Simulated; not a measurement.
# Bi2Se3: random displacements

The task, for Bi2Se3: compute energies and forces of randomly disturbed cells.

Computed with an electronic-structure code (DFT LDA, scalar-relativistic, plane waves, PAW, unless a step's input says otherwise).

**1. Starting point**

The structure is trigonal, space group R-3m (No. 166). The conventional cell has a = 4.143 Å, b = 4.143 Å, c = 28.636 Å, α = 90.00°, β = 90.00°, γ = 120.00°. Bi (site symmetry 3m) is surrounded by 6 Se at 2.85 to 3.07 Å. Around Se (site symmetry -3m) lie 6 Bi at 3.07 Å. Se (site symmetry 3m) is surrounded by 3 Bi at 2.85 Å.

As a file:

```
CELL_PARAMETERS angstrom
2.07150 1.19598 9.54533
-2.07150 1.19598 9.54533
0.00000 -2.39196 9.54533
ATOMIC_POSITIONS crystal
Bi 0.40080 0.40080 0.40080
Bi 0.59920 0.59920 0.59920
Se 0.00000 0.00000 0.00000
Se 0.21170 0.21170 0.21170
Se 0.78830 0.78830 0.78830
```

The cell is taken as given, not relaxed at this level.

**2. The reference cell**

The reference gives a free energy of -40323.2837 eV, pressure -1.83 GPa, largest force 0.144 eV/Å and gap on the mesh 0.10 eV. It was computed beforehand with the settings of the runs below.

**3. Setting up random displacements**

All atoms are moved at random with no net shift, in some cells together with a random strain.

**4. Point rms move = 0.043 Å**

input.yaml

```yaml
crystal:
  lattice:
    - [1.54120382, 0.8376037975, 9.1662700287]
    - [-2.5616812775, 0.7154704004, 9.4030337151]
    - [-0.6160093533, -2.9144212255, 9.4552216415]
  atoms:
    - { symbol: Bi, position: [0.3930681804, 0.406402763, 0.4008772711] }
    - { symbol: Bi, position: [0.5948575968, 0.6116789181, 0.5893162229] }
    - { symbol: Se, position: [0.0023845818, -0.0150237014, 0.0114016871] }
    - { symbol: Se, position: [0.2124689046, 0.2155308974, 0.2096144076] }
    - { symbol: Se, position: [0.7972207365, 0.7814111229, 0.7887904114] }
basis:
  ecutwfc: 350.0
kpoints:
  mp_grid: { grid: [6, 6, 6] }
hamiltonian:
  xc: lda
scf:
  occupations: { method: gaussian, width: 0.03 }
output:
  forces: true
  stress: true
  eigenvalues: true
```

Run with:

```
> dft run input.yaml --threads 1 --pin off --max-ram 2560MiB --backend cpu --events-out ev --progress --plain --runs-dir out
```

Standard output (excerpt; [...] marks lines left out):

```text
Warning: basis.ecutwfc = 350 eV is below the records' recommended 420 eV, and the density's cutoff is lower with it unless basis.ecutrho_ratio is high enough to keep the records' density cutoff: compare with a run at a higher cutoff
Warning: RAYON_NUM_THREADS=1 ignored (pool sized by the plan → 1); use --threads N
[...]
Pseudopotentials: kind: paw
Pseudopotential: Bi, paw, valence charge 15, recommended cutoff 420 eV (normal), Bi.paw
Pseudopotential: Se, paw, valence charge 16, recommended cutoff 420 eV (normal), Se.paw
Functional definition: SPW92
[...]
Crystal: 5 atoms, lattice volume = 140.572 Å³
Basis set: ecut = 350 eV, 2097 PW (Γ), FFT grids on a1−a2, a2−a3, a1
Bands: 47, of which v1, the nominal top of the filled ones, is band 39 counted from 1 (38 counted from 0)
Symmetry: 1 space group operations
Space group: P1 (ITA 1), of the structure as read, at distance tolerance 5.2e-5 Å
k-points: 112 of 216 (time reversal used)
[...]
SCF iter   1: F=—  HF=-40322.688855 eV  |F-HF|=—  |Δ(HF+E_count)|=         —  Δρ=4.80e-3  dr2=5.35e-2  ethr=1.77e-3  ⟨swp⟩=7.3  Hψ=21114  notcnv=0  defer=17
[...]
SCF iter   7: F=-40322.677812 eV  HF=-40322.677812 eV  |F-HF|=6.36e-9  |Δ(HF+E_count)|=   6.61e-8  Δρ=3.65e-6  dr2=1.65e-8  ethr=1.28e-10  ⟨swp⟩=10.0  Hψ=26332  notcnv=0
[...]
SCF converged after 7 iterations
Free energy (F): -40322.677812 eV
[...]
E sigma→0 (E₀):  -40322.677609 eV
Entropy (-TS):   -0.000406 eV (-0.081 meV/atom)
Fermi energy:    8.945817 eV
[...]
--- Forces (eV/Å), atoms counted from 1 ---
  atom   1  Bi    -0.21709393    -0.20362411     0.24777408
  atom   2  Bi     0.60094298     0.03062505     0.32092614
  atom   3  Se    -0.14513050     0.28573922    -0.02491684
  atom   4  Se    -1.04089609    -0.43063776    -0.59155681
  atom   5  Se     0.80218548     0.31789894     0.04777162
[...]
--- Stress (GPa, compression-positive) ---
       -0.184198      -4.306103       6.457360
       -4.306102       0.846416       2.984452
        6.457361       2.984452       1.509917
  P = ⅓ Tr σ = 0.7240 GPa (7.240 kbar)
--- Band table (eV; the first three rows and the last of 112) ---
[...]
```

Run time: 48 s. Hardware: 1 thread of Arm Neoverse V2, shared host; peak memory 0.6 GiB.

**5. rms move = 0.046 Å**

input.yaml

```yaml
crystal:
  lattice:
    - [2.2357335201, 1.3885983888, 9.6899791831]
    - [-2.0792459282, 1.4144934825, 9.6527741867]
    - [0.1006696049, -2.2756773241, 9.6052943591]
  atoms:
    - { symbol: Bi, position: [0.4123924273, 0.3873243704, 0.3992522641] }
    - { symbol: Bi, position: [0.5951123511, 0.6082103208, 0.5953543185] }
    - { symbol: Se, position: [-0.0159613626, 0.0037275981, 0.0120496333] }
    - { symbol: Se, position: [0.2192129094, 0.2064953445, 0.2119045645] }
    - { symbol: Se, position: [0.7892436748, 0.7942423662, 0.7814392197] }
basis:
  ecutwfc: 350.0
kpoints:
  mp_grid: { grid: [6, 6, 6] }
hamiltonian:
  xc: lda
scf:
  occupations: { method: gaussian, width: 0.03 }
output:
  forces: true
  stress: true
  eigenvalues: true
```

Run with:

```
> dft run input.yaml --threads 1 --pin off --max-ram 2560MiB --backend cpu --events-out ev --progress --plain --runs-dir out
```

Standard output (excerpt; [...] marks lines left out):

```text
Warning: basis.ecutwfc = 350 eV is below the records' recommended 420 eV, and the density's cutoff is lower with it unless basis.ecutrho_ratio is high enough to keep the records' density cutoff: compare with a run at a higher cutoff
Warning: RAYON_NUM_THREADS=1 ignored (pool sized by the plan → 1); use --threads N
[...]
[... 4 set-up lines as earlier in the session ...]
[...]
Crystal: 5 atoms, lattice volume = 153.040 Å³
Basis set: ecut = 350 eV, 2299 PW (Γ), FFT grids on a1−a3, a2−a3, a3
Bands: 47, of which v1, the nominal top of the filled ones, is band 39 counted from 1 (38 counted from 0)
[... 1 set-up line as earlier in the session ...]
Space group: P1 (ITA 1), of the structure as read, at distance tolerance 5.3e-5 Å
k-points: 112 of 216 (time reversal used)
[...]
SCF iter   1: F=—  HF=-40322.980480 eV  |F-HF|=—  |Δ(HF+E_count)|=         —  Δρ=4.40e-3  dr2=7.10e-2  ethr=1.77e-3  ⟨swp⟩=7.7  Hψ=20697  notcnv=0  defer=17
[...]
SCF iter   8: F=-40322.966359 eV  HF=-40322.966359 eV  |F-HF|=6.87e-8  |Δ(HF+E_count)|=   3.84e-8  Δρ=5.32e-6  dr2=7.74e-8  ethr=1.28e-10  ⟨swp⟩=7.9  Hψ=21755  notcnv=0
[...]
SCF converged after 8 iterations
Free energy (F): -40322.966359 eV
[...]
E sigma→0 (E₀):  -40322.966355 eV
Entropy (-TS):   -0.000008 eV (-0.002 meV/atom)
Fermi energy:    7.557920 eV
[...]
--- Forces (eV/Å), atoms counted from 1 ---
  atom   1  Bi    -0.09122080     0.09883200     0.33625085
  atom   2  Bi     0.09643099    -0.09554644    -0.09131063
  atom   3  Se     0.13133525     0.12143123    -0.05468115
  atom   4  Se    -0.08031936     0.16040617     0.38506363
  atom   5  Se    -0.05622730    -0.28512543    -0.57538314
[...]
--- Stress (GPa, compression-positive) ---
       -5.599929       0.583042      -0.574286
        0.583042      -5.968744      -1.441167
       -0.574286      -1.441167      -4.771497
  P = ⅓ Tr σ = -5.4467 GPa (-54.467 kbar)
--- Band table (eV; the first three rows and the last of 112) ---
[...]
```

Run time: 47 s. Hardware: 1 thread of Arm Neoverse V2, shared host; peak memory 0.61 GiB.

**6. Point rms move = 0.054 Å**

input.yaml

```yaml
crystal:
  lattice:
    - [1.4486372483, 0.7492036638, 10.0333934623]
    - [-2.4000953049, 0.7663433634, 10.2377285608]
    - [-0.460885613, -2.7655189183, 10.2921760503]
  atoms:
    - { symbol: Bi, position: [0.395681414, 0.4053438576, 0.4006687475] }
    - { symbol: Bi, position: [0.5966020121, 0.596831268, 0.6054910918] }
    - { symbol: Se, position: [-0.0045486688, 0.0002974759, -0.0018380107] }
    - { symbol: Se, position: [0.2320122784, 0.2071183778, 0.2033126466] }
    - { symbol: Se, position: [0.7802529644, 0.7904090206, 0.7923655248] }
basis:
  ecutwfc: 350.0
kpoints:
  mp_grid: { grid: [6, 6, 6] }
hamiltonian:
  xc: lda
scf:
  occupations: { method: gaussian, width: 0.03 }
output:
  forces: true
  stress: true
  eigenvalues: true
```

Run with:

```
> dft run input.yaml --threads 1 --pin off --max-ram 2560MiB --backend cpu --events-out ev --progress --plain --runs-dir out
```

Standard output (excerpt; [...] marks lines left out):

```text
[...]
SCF converged after 8 iterations
Free energy (F): -40322.729778 eV
[...]
E sigma→0 (E₀):  -40322.729773 eV
Entropy (-TS):   -0.000011 eV (-0.002 meV/atom)
Fermi energy:    9.355332 eV
[...]
--- Forces (eV/Å), atoms counted from 1 ---
  atom   1  Bi    -0.39544050    -0.35527857    -0.43868504
  atom   2  Bi     0.40014829     0.41798762     0.59477402
  atom   3  Se     0.16222273     0.08539180     0.38699184
  atom   4  Se    -0.86504396    -0.70677428    -0.63504122
  atom   5  Se     0.69811142     0.55867336     0.09190487
[...]
--- Stress (GPa, compression-positive) ---
        2.817326      -2.700589       4.875392
       -2.700589       3.725364       3.638045
        4.875392       3.638045      -1.027012
  P = ⅓ Tr σ = 1.8386 GPa (18.386 kbar)
--- Band table (eV; the first three rows and the last of 112) ---
[...]
```

It took 46 s on 1 thread of Arm Neoverse V2, shared host; peak memory 0.59 GiB.

**7. Point rms move = 0.435 Å**

input.yaml

```yaml
crystal:
  lattice:
    - [2.0714992968, 1.1959806766, 9.54533]
    - [-2.0714992968, 1.1959806766, 9.54533]
    - [0.0, -2.3919613533, 9.54533]
  atoms:
    - { symbol: Bi, position: [0.5065130846, 0.38386236, 0.3146329537] }
    - { symbol: Bi, position: [0.5658952689, 0.6271613403, 0.573243189] }
    - { symbol: Se, position: [0.0606049191, -0.043269068, -0.0381462686] }
    - { symbol: Se, position: [0.1925712476, 0.1975227754, 0.3059454276] }
    - { symbol: Se, position: [0.6744154798, 0.8347225924, 0.8443246983] }
basis:
  ecutwfc: 350.0
kpoints:
  mp_grid: { grid: [6, 6, 6] }
hamiltonian:
  xc: lda
scf:
  occupations: { method: gaussian, width: 0.03 }
output:
  forces: true
  stress: true
  eigenvalues: true
```

Run with:

```
> dft run input.yaml --threads 1 --pin off --max-ram 2560MiB --backend cpu --events-out ev --progress --plain --runs-dir out
```

Standard output (excerpt; [...] marks lines left out):

```text
Warning: basis.ecutwfc = 350 eV is below the records' recommended 420 eV, and the density's cutoff is lower with it unless basis.ecutrho_ratio is high enough to keep the records' density cutoff: compare with a run at a higher cutoff
Warning: RAYON_NUM_THREADS=1 ignored (pool sized by the plan → 1); use --threads N
[...]
[... 4 set-up lines as earlier in the session ...]
[...]
Crystal: 5 atoms, lattice volume = 141.890 Å³
Basis set: ecut = 350 eV, 2123 PW (Γ), FFT grids on a1−a3, a2−a3, a3
Bands: 47, of which v1, the nominal top of the filled ones, is band 39 counted from 1 (38 counted from 0)
[... 2 set-up lines as earlier in the session ...]
k-points: 112 of 216 (time reversal used)
[...]
SCF iter   1: F=—  HF=-40319.397379 eV  |F-HF|=—  |Δ(HF+E_count)|=         —  Δρ=4.92e-3  dr2=3.35e-2  ethr=1.77e-3  ⟨swp⟩=7.0  Hψ=21818  notcnv=0  defer=30
[...]
SCF iter   8: F=-40319.389068 eV  HF=-40319.389068 eV  |F-HF|=2.83e-8  |Δ(HF+E_count)|=   1.67e-8  Δρ=3.34e-6  dr2=3.37e-8  ethr=1.28e-10  ⟨swp⟩=8.2  Hψ=21177  notcnv=0
[...]
SCF converged after 8 iterations
Free energy (F): -40319.389068 eV
[...]
E sigma→0 (E₀):  -40319.389047 eV
Entropy (-TS):   -0.000041 eV (-0.008 meV/atom)
Fermi energy:    8.666499 eV
[...]
--- Forces (eV/Å), atoms counted from 1 ---
  atom   1  Bi    -0.23140084    -1.58620398    -3.43567533
  atom   2  Bi     3.20592040    -3.24463295     4.56544831
  atom   3  Se    -0.46938908    -0.82292738     0.90404513
  atom   4  Se    -2.93685304     3.88832798    -4.75675345
  atom   5  Se     0.43172738     1.76543715     2.72297927
[...]
--- Stress (GPa, compression-positive) ---
       22.752503      -5.748331       2.582952
       -5.748331      12.368959      -1.095693
        2.582951      -1.095693       5.550163
  P = ⅓ Tr σ = 13.5572 GPa (135.572 kbar)
--- Band table (eV; the first three rows and the last of 112) ---
[...]
```

Run time: 46 s. Hardware: 1 thread of Arm Neoverse V2, shared host; peak memory 0.6 GiB.

**8. Point rms move = 0.058 Å**

input.yaml

```yaml
crystal:
  lattice:
    - [2.0714992968, 1.1959806766, 9.54533]
    - [-2.0714992968, 1.1959806766, 9.54533]
    - [0.0, -2.3919613533, 9.54533]
  atoms:
    - { symbol: Bi, position: [0.392609473, 0.4114363423, 0.4023439466] }
    - { symbol: Bi, position: [0.6082892963, 0.5982351965, 0.5847835155] }
    - { symbol: Se, position: [-0.0036020262, -0.0130583178, 0.0159473491] }
    - { symbol: Se, position: [0.2031523152, 0.2162569351, 0.218357421] }
    - { symbol: Se, position: [0.7995509417, 0.7871298439, 0.7785677677] }
basis:
  ecutwfc: 350.0
kpoints:
  mp_grid: { grid: [6, 6, 6] }
hamiltonian:
  xc: lda
scf:
  occupations: { method: gaussian, width: 0.03 }
output:
  forces: true
  stress: true
  eigenvalues: true
```

Run with:

```
> dft run input.yaml --threads 1 --pin off --max-ram 2560MiB --backend cpu --events-out ev --progress --plain --runs-dir out
```

Standard output (excerpt; [...] marks lines left out):

```text
[...]
SCF converged after 7 iterations
Free energy (F): -40323.204875 eV
[...]
E sigma→0 (E₀):  -40323.204875 eV
Fermi energy:    8.787446 eV
[...]
--- Forces (eV/Å), atoms counted from 1 ---
  atom   1  Bi     0.22789893     0.15392244    -0.58679316
  atom   2  Bi    -0.21615000    -0.22158889     0.84517172
  atom   3  Se    -0.05222444     0.15534014     0.02079625
  atom   4  Se     0.27553112     0.17827876    -0.53300231
  atom   5  Se    -0.23505462    -0.26595479     0.25382427
[...]
--- Stress (GPa, compression-positive) ---
       -0.636611       0.421576      -0.817583
        0.421576      -1.417363      -0.722022
       -0.817583      -0.722022      -1.273702
  P = ⅓ Tr σ = -1.1092 GPa (-11.092 kbar)
--- Band table (eV; the first three rows and the last of 112) ---
[...]
```

Run time: 45 s. Hardware: 1 thread of Arm Neoverse V2, shared host; peak memory 0.59 GiB.

**9. The scan collected**

The scan, with free energies counted from the undisturbed cell:

| rms move (Å) | ΔE (meV/atom) | largest force (eV/Å) | shortest distance (Å) | pressure (GPa) | gap on the mesh (eV) |
| --- | --- | --- | --- | --- | --- |
| 0.000 | 0.0 | 0.14 | 2.85 | -1.8 | 0.10 |
| 0.043 | 121.2 | 1.27 | 2.67 | 0.7 | 0.00 |
| 0.046 | 63.5 | 0.64 | 2.89 | -5.4 | 0.10 |
| 0.054 | 110.8 | 1.28 | 2.68 | 1.8 | 0.10 |
| 0.058 | 15.8 | 0.90 | 2.74 | -1.1 | 0.20 |
| 0.435 | 778.9 | 6.81 | 2.24 | 13.6 | 0.08 |

**10. Results**

| quantity | value |
| --- | --- |
| costliest cell | 778.9 meV/atom at an rms move of 0.435 Å |

**Reading.** Cutoff, mesh or smearing here differ from converged choices, so read the numbers with care. The cost runs from 15.8 to 778.9 meV/atom. Energy over the square of the rms move lies between 4.1 and 64.6 eV/Å² per atom; a harmonic solid under isotropic random moves would keep it roughly constant, while strain and close contacts change it. The gap on the mesh, 0.10 eV at the start, reads zero at rms move = 0.043. Spin-orbit coupling is left out, which matters for the bands of Bi. In some runs cutoff or mesh lie under the advised values, so their numbers carry a basis error.
